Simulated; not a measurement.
Runs of the program on IrRu. It takes space group R-3m (No. 166, trigonal). The conventional cell has a = 2.696 Å, b = 2.696 Å, c = 13.277 Å, α = 90.00°, β = 90.00°, γ = 120.00°. Ir (site symmetry -3m) is surrounded by 6 Ir at 2.70 Å and 6 Ru at 2.71 Å. Ru (site symmetry -3m) has 6 Ru at 2.70 Å and 6 Ir at 2.71 Å as nearest neighbours. The cell comes from a database or a generator and needn't be the stable form of this composition.

```csv
task,level,spin,k mesh,cutoff (eV),atoms under strain,points for each segment of the path,gap on the mesh (eV),pressure (GPa),V0 of scaled cells (Å³/atom),B0 (GPa)
equation of state,LDA,off,11 × 11 × 11,420,-,-,-,-,13.47,(a)
elastic constants,PBEsol,off,10 × 10 × 10,420,clamped,-,none,-6.3,-,-
equation of state,r2SCAN,off,11 × 11 × 11,500,-,-,-,-,13.86,(b)
band structure,PBEsol,"SOC, no magnetisation",11 × 11 × 11,420,-,14,none,-5.8,-,-
```

Alike in all rows: potentials or basis built-in PAW; cell as given; smearing fermi-dirac 0.05 eV.

Problem. Estimate the missing entries.

Solution. (a) 387; (b) 358.

Caveats: the cell was scaled at fixed shape and fractional positions, which overstates the stiffness of a crystal with free parameters, most of all of layers and chains (some runs); the PAW data sets come from PBE, with cores solved anew for the run's functional, which leaves a small shift of forces and pressure (some runs); the cell is more than 3 GPa from zero pressure, which shifts response properties (some runs); elastic constants of metals need much finer meshes, so these are rough (some runs); the PAW data sets were made with another functional, which shifts forces and pressure a little (some runs).

A k mesh can miss the band edges, and rows without SOC leave out spin-orbit coupling on Ir, Ru.

A gap of «none» marks a metal or a gap under the smearing width.

Wall-clock times with 2 atoms in the input: PBEsol elastic-constant run, 22 s on 2 threads; LDA equation of state, 29 s on one thread; PBEsol band structure with spin-orbit coupling, 30 s on 2 threads; r2SCAN equation of state, 37 s on 2 threads. They ran on Arm Neoverse V2 or Intel Xeon at 2.3 GHz. Each time covers all that its run computed. The hosts were shared, so the times are rough. The program was a development build.
